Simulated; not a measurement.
**CO on a Na(110) slab cut from the Im-3m phase: bond length against height over the surface**

How does the energy of CO on a Na(110) slab cut from the Im-3m phase (8 atoms of substrate and one adsorbate in a 2 × 2 cell) change over two coordinates at once? A grid of runs gives the map.

Method: DFT PBE, scalar-relativistic, plane waves, PAW.

6 further runs of the same task are left out: 6 set aside as unsound or not needed.

**1. Starting point**

It takes space group Im-3m (No. 229, cubic). The conventional cell has a = 4.195 Å, b = 4.195 Å, c = 4.195 Å, α = 90.00°, β = 90.00°, γ = 90.00°. Na (site symmetry m-3m) is surrounded by 8 Na at 3.63 Å.

As a file:

```
Na
1.0
    -2.09766    2.09766    2.09766
     2.09766   -2.09766    2.09766
     2.09766    2.09766   -2.09766
Na
1
Direct
  0.00000 0.00000 0.00000
```

It is the result of an earlier relaxation at this level (volume 36.92 Å³/atom; gap on the mesh: none (metal)).

**2. Setting up the map**

Atoms count from 1 in the order of the input.

CO lies flat over one site of a rigid substrate while its bond length and height are varied.

The axes are (1) distance C9-O10: 8 values from 1.040 to 3.040 Å; (2) height of the CO axis above the plane of Na5: 8 values from 0.80 to 3.60 Å.

Nothing else is relaxed. Points are written as (first, second).

Of the runs on the grid, 8 are shown in the steps below; the others differ only in the two coordinates.

**3. Grid point (1.309 Å, 2.08 Å)**

A dipole layer in the vacuum cancels the field that periodic copies would set up if the slab's two faces differ.

input.yaml

```yaml
crystal:
  lattice:
    - [7.2665057608, 0.0, 0.0]
    - [-2.4221685869, 6.850927332, 0.0]
    - [0.0, 0.0, 20.9665385532]
  atoms:
    - { symbol: Na, position: [0.25, 0.25, 0.19078018] }
    - { symbol: Na, position: [0.25, 0.75, 0.19078018] }
    - { symbol: Na, position: [0.75, 0.25, 0.19078018] }
    - { symbol: Na, position: [0.75, 0.75, 0.19078018] }
    - { symbol: Na, position: [0.0, 0.0, 0.3322693699] }
    - { symbol: Na, position: [0.0, 0.5, 0.3322693699] }
    - { symbol: Na, position: [0.5, 0.0, 0.3322693699] }
    - { symbol: Na, position: [0.5, 0.5, 0.3322693699] }
    - { symbol: C, position: [0.0765958649, 0.8333333333, 0.4314750635] }
    - { symbol: O, position: [0.2567374684, 0.8333333333, 0.4314750635] }
basis:
  ecutwfc: 420
kpoints:
  mp_grid: { grid: [4, 4, 1] }
hamiltonian:
  xc: pbe
scf:
  occupations: { method: gaussian, width: 0.1 }
output:
  forces: true
  eigenvalues: true
efield:
  axis: 3
  dipole_correction: true
  ramp_width: 0.04
```

Command:

```
> dft run input.yaml --threads 4 --pin off --max-ram 12288MiB --backend cpu --events-out ev --progress --plain --runs-dir out
```

The program printed (excerpt; [...] marks lines left out):

```text
Warning: RAYON_NUM_THREADS=4 ignored (pool sized by the plan → 4); use --threads N
[...]
Pseudopotentials: kind: paw
Pseudopotential: Na, paw, valence charge 9, recommended cutoff 420 eV (normal), Na.paw
Pseudopotential: C, paw, valence charge 4, recommended cutoff 420 eV (normal), C.paw
Pseudopotential: O, paw, valence charge 6, recommended cutoff 420 eV (normal), O.paw
Functional definition: PBE
[...]
Crystal: 10 atoms, lattice volume = 1043.763 Å³
Basis set: ecut = 420 eV, 20359 PW (Γ), exchange–correlation on 100×100×288 points (8 copies of the dense FFT grid, shifted against one another)
Bands: 51, of which v1, the nominal top of the filled ones, is band 41 counted from 1 (40 counted from 0)
Symmetry: 1 space group operations
Space group: P1 (ITA 1), of the structure as read, at distance tolerance 1.0e-4 Å
k-points: 10 of 16 (time reversal used)
[...]
SCF iter   1: F=—  HF=-12705.961735 eV  |F-HF|=—  |Δ(HF+E_count)|=         —  Δρ=4.55e-3  dr2=1.15e0  ethr=1.77e-3  p=-0.291 e·Å  D=-5.05e-2 V/Å  ΔV_dip=1.06 eV  dr2_dipole=3.47e-1  V_vac-E_F(+/−)=3.64/2.58 eV  ⟨swp⟩=12.4  Hψ=2729  notcnv=0
[...]
SCF iter  11: F=-12705.849559 eV  HF=-12705.849559 eV  |F-HF|=1.71e-7  |Δ(HF+E_count)|=   3.22e-7  Δρ=1.76e-6  dr2=4.02e-8  ethr=1.22e-10  p=-0.139 e·Å  D=-2.41e-2 V/Å  ΔV_dip=0.51 eV  dr2_dipole=2.05e-10  V_vac-E_F(+/−)=3.50/3.00 eV  ⟨swp⟩=5.2  Hψ=1646  notcnv=0
[...]
SCF converged after 11 iterations
Free energy (F): -12705.849559 eV
[...]
E sigma→0 (E₀):  -12705.830362 eV
Entropy (-TS):   -0.038393 eV (-3.839 meV/atom)
Fermi energy:    -1.565707 eV
Dipole field:    D = -0.024089 V/Å  (p = -0.138949 e·Å, saw-weighted, corrected)
Work function:   Φ+ = 3.5014 eV   Φ− = 2.9963 eV
Levels:          The Fermi level and band energies are counted from a zero that moves with the ramp; work functions are not
[...]
--- Forces (eV/Å), atoms counted from 1 ---
  atom   1  Na    -0.00062349     0.01582663     0.01517475
  atom   2  Na     0.01298518    -0.01173844    -0.01100533
  atom   3  Na    -0.00230044     0.00008230    -0.00572254
  atom   4  Na    -0.00984168    -0.00435594     0.01077434
  atom   5  Na    -0.17011303     0.09348499    -0.11332127
  atom   6  Na    -0.04275393    -0.00336168     0.04492644
  atom   7  Na    -0.04850819    -0.00900466     0.10885164
  atom   8  Na     0.04335247    -0.01915554    -0.01500085
[...]
--- Band table (eV; the first three rows and the last of 10) ---
[...]
```

Wall time 11 s (4 threads of Arm Neoverse V1, shared host); peak memory 1.5 GiB.

From the log: work function 3.50 eV (top face), 3.00 eV (bottom face); dipole along +c -0.139 e·Å per cell.

**4. The run at (1.309 Å, 3.00 Å)**

input.yaml: that of step 3 with these lines changed.

```diff
@@ -14,4 +14,4 @@
     - { symbol: Na, position: [0.5, 0.5, 0.3322693699] }
-    - { symbol: C, position: [0.0765958649, 0.8333333333, 0.4314750635] }
-    - { symbol: O, position: [0.2567374684, 0.8333333333, 0.4314750635] }
+    - { symbol: C, position: [0.0765958649, 0.8333333333, 0.4753545049] }
+    - { symbol: O, position: [0.2567374684, 0.8333333333, 0.4753545049] }
 basis:
@@ -27,2 +27,6 @@
   eigenvalues: true
+  write_density: true
+  write_potential: true
+  elf: true
+  volumetric_format: npy
 efield:
```

Command:

```
> dft run input.yaml --threads 4 --pin off --max-ram 12288MiB --backend cpu --events-out ev --progress --plain --runs-dir out
```

The program printed (excerpt; [...] marks lines left out):

```text
Warning: RAYON_NUM_THREADS=4 ignored (pool sized by the plan → 4); use --threads N
[...]
Pseudopotentials: kind: paw
Pseudopotential: Na, paw, valence charge 9, recommended cutoff 420 eV (normal), Na.paw
Pseudopotential: C, paw, valence charge 4, recommended cutoff 420 eV (normal), C.paw
Pseudopotential: O, paw, valence charge 6, recommended cutoff 420 eV (normal), O.paw
Functional definition: PBE
[...]
Crystal: 10 atoms, lattice volume = 1043.763 Å³
Basis set: ecut = 420 eV, 20359 PW (Γ), exchange–correlation on 100×100×288 points (8 copies of the dense FFT grid, shifted against one another)
Bands: 51, of which v1, the nominal top of the filled ones, is band 41 counted from 1 (40 counted from 0)
Symmetry: 1 space group operations
Space group: P1 (ITA 1), of the structure as read, at distance tolerance 1.0e-4 Å
k-points: 10 of 16 (time reversal used)
[...]
WARN: The output density's exchange-correlation potential varies sharply where the density is thin. Do not read a vacuum level from v_tot or v_xc, or from such a field of the output density. On a cell that repeats whose density bears no net charge and no dipole along the vacuum's axis use [...]
SCF converged after 10 iterations
Free energy (F): -12705.718270 eV
[...]
E sigma→0 (E₀):  -12705.702543 eV
Entropy (-TS):   -0.031454 eV (-3.145 meV/atom)
Fermi energy:    -1.591110 eV
Dipole field:    D = -0.031165 V/Å  (p = -0.179763 e·Å, saw-weighted, corrected)
Work function:   Φ+ = 3.6242 eV   Φ− = 2.9708 eV
Levels:          The Fermi level and band energies are counted from a zero that moves with the ramp; work functions are not
[...]
--- Forces (eV/Å), atoms counted from 1 ---
  atom   1  Na    -0.00417126     0.00349496    -0.00257923
  atom   2  Na     0.00201357    -0.00475268    -0.00346990
  atom   3  Na     0.00344325     0.00094823    -0.01250589
  atom   4  Na    -0.00122749     0.00020341    -0.01093887
  atom   5  Na    -0.01825864    -0.01960483     0.07980406
  atom   6  Na    -0.02094940     0.00234777     0.03204099
  atom   7  Na    -0.00496448     0.00290301     0.05061169
  atom   8  Na     0.01953360    -0.00482869     0.00939160
[...]
--- Band table (eV; the first three rows and the last of 10) ---
[...]
```

It took 14 s on 4 threads of Arm Neoverse V1, shared host; peak memory 1.6 GiB.

From the log: work function 3.62 eV (top face), 2.97 eV (bottom face); dipole along +c -0.180 e·Å per cell.

Density in a lattice plane of the grid's cell (edges 7.27 and 20.97 Å, at 0.250 of the third edge), which holds Na and O.

Values in e/Å³, 12 rows by 6 columns:
```
0.00 0.00 0.00 0.00 0.00 0.00
0.00 0.00 0.00 0.00 0.00 0.00
0.00 0.00 0.00 0.00 0.00 0.00
0.00 0.00 0.00 0.00 0.00 0.00
0.00 0.00 0.00 0.00 0.00 0.00
0.07 0.00 0.00 0.00 0.06 2.68
0.02 0.01 0.01 0.01 0.01 0.09
0.03 0.03 0.03 0.03 0.03 0.03
0.03 0.03 0.04 0.03 0.04 0.04
0.03 0.50 0.49 0.03 0.50 0.49
0.00 0.00 0.00 0.00 0.00 0.00
0.00 0.00 0.00 0.00 0.00 0.00
```
Columns run along the first of these edges and rows up along the second, over one cell in 6 and 12 even steps from the bottom left corner. Atoms in the plane (fractional): Na at (0.25, 0.19), Na at (0.75, 0.19), O at (0.83, 0.48).

ELF in the same plane.

Values, 12 rows by 6 columns:
```
0.00 0.00 0.00 0.00 0.00 0.00
0.00 0.00 0.00 0.00 0.00 0.00
0.00 0.00 0.00 0.00 0.00 0.00
0.00 0.00 0.00 0.00 0.00 0.00
0.01 0.00 0.00 0.00 0.01 0.02
0.30 0.01 0.00 0.00 0.41 0.79
0.04 0.13 0.49 0.22 0.02 0.30
0.44 0.61 0.64 0.52 0.54 0.47
0.53 0.08 0.08 0.52 0.09 0.09
0.56 0.38 0.38 0.55 0.38 0.38
0.32 0.32 0.33 0.35 0.28 0.26
0.01 0.01 0.01 0.01 0.01 0.01
```
Columns run along the first of these edges and rows up along the second, over one cell in 6 and 12 even steps from the bottom left corner. Atoms in the plane (fractional): Na at (0.25, 0.19), Na at (0.75, 0.19), O at (0.83, 0.48).

Both are smooth fields of the valence electrons: close to the nuclei they are not physical.

Maxima of ELF outside the ion cores: 0.99 beside C, off the lines to its neighbours, 0.8 Å from C; 0.89 beside O, off the lines to its neighbours, 0.6 Å from O; 0.84 on the C–O line, 0.6 Å from C.

**5. Grid point (1.885 Å, 1.44 Å)**

input.yaml: that of step 4 with these lines changed.

```diff
@@ -14,4 +14,4 @@
     - { symbol: Na, position: [0.5, 0.5, 0.3322693699] }
-    - { symbol: C, position: [0.0765958649, 0.8333333333, 0.4753545049] }
-    - { symbol: O, position: [0.2567374684, 0.8333333333, 0.4753545049] }
+    - { symbol: C, position: [0.0369619598, 0.8333333333, 0.4009502347] }
+    - { symbol: O, position: [0.2963713736, 0.8333333333, 0.4009502347] }
 basis:
@@ -27,6 +27,2 @@
   eigenvalues: true
-  write_density: true
-  write_potential: true
-  elf: true
-  volumetric_format: npy
 efield:
```

Command:

```
> dft run input.yaml --threads 4 --pin off --max-ram 12288MiB --backend cpu --events-out ev --progress --plain --runs-dir out
```

The program printed (excerpt; [...] marks lines left out):

```text
[...]
SCF converged after 12 iterations
Free energy (F): -12701.427233 eV
[...]
E sigma→0 (E₀):  -12701.400355 eV
Entropy (-TS):   -0.053756 eV (-5.376 meV/atom)
Fermi energy:    -2.010188 eV
Dipole field:    D = -0.074119 V/Å  (p = -0.427532 e·Å, saw-weighted, corrected)
Work function:   Φ+ = 4.5111 eV   Φ− = 2.9570 eV
Levels:          The Fermi level and band energies are counted from a zero that moves with the ramp; work functions are not
[...]
--- Forces (eV/Å), atoms counted from 1 ---
  atom   1  Na     0.01377754     0.01823055     0.01459825
  atom   2  Na     0.00013992    -0.00286522    -0.04171595
  atom   3  Na    -0.01831899     0.00010749     0.02336821
  atom   4  Na     0.00726238    -0.01143526     0.01353097
  atom   5  Na    -1.01839893     1.84898424    -2.24078520
  atom   6  Na     0.06482531     0.42445830     0.38144889
  atom   7  Na     0.03069946     0.14405061    -0.00751654
  atom   8  Na    -0.02018508     0.15287915     0.16997482
[...]
--- Band table (eV; the first three rows and the last of 10) ---
[...]
```

Run time: 11 s. Hardware: 4 threads of Arm Neoverse V1, shared host; peak memory 1.5 GiB.

Read from this run: work function 4.51 eV (top face), 2.96 eV (bottom face); dipole along +c -0.428 e·Å per cell.

**6. Grid point (1.885 Å, 2.08 Å)**

input.yaml: that of step 5 with these lines changed.

```diff
@@ -14,4 +14,4 @@
     - { symbol: Na, position: [0.5, 0.5, 0.3322693699] }
-    - { symbol: C, position: [0.0369619598, 0.8333333333, 0.4009502347] }
-    - { symbol: O, position: [0.2963713736, 0.8333333333, 0.4009502347] }
+    - { symbol: C, position: [0.0369619598, 0.8333333333, 0.4314750635] }
+    - { symbol: O, position: [0.2963713736, 0.8333333333, 0.4314750635] }
 basis:
```

Command:

```
> dft run input.yaml --threads 4 --pin off --max-ram 12288MiB --backend cpu --events-out ev --progress --plain --runs-dir out
```

The program printed (excerpt; [...] marks lines left out):

```text
[...]
SCF converged after 12 iterations
Free energy (F): -12701.375072 eV
[...]
E sigma→0 (E₀):  -12701.348505 eV
Entropy (-TS):   -0.053134 eV (-5.313 meV/atom)
Fermi energy:    -2.207948 eV
Dipole field:    D = -0.096806 V/Å  (p = -0.558396 e·Å, saw-weighted, corrected)
Work function:   Φ+ = 5.0376 eV   Φ− = 3.0079 eV
Levels:          The Fermi level and band energies are counted from a zero that moves with the ramp; work functions are not
[...]
--- Forces (eV/Å), atoms counted from 1 ---
  atom   1  Na     0.00021904     0.01183624     0.01659269
  atom   2  Na     0.00805959    -0.00588877    -0.03351268
  atom   3  Na    -0.00439067    -0.00145572     0.01198936
  atom   4  Na    -0.00317514    -0.00245494     0.00096418
  atom   5  Na     0.00868959     0.05382240    -0.02441013
  atom   6  Na     0.01381530     0.28572952     0.36406907
  atom   7  Na    -0.27818576    -0.22288407     0.57683005
  atom   8  Na     0.00642840     0.08510909     0.15861285
[...]
--- Band table (eV; the first three rows and the last of 10) ---
[...]
```

Wall time 11 s (4 threads of Arm Neoverse V1, shared host); peak memory 1.5 GiB.

This gives work function 5.04 eV (top face), 3.01 eV (bottom face); dipole along +c -0.558 e·Å per cell.

[end of part 1 of 2]
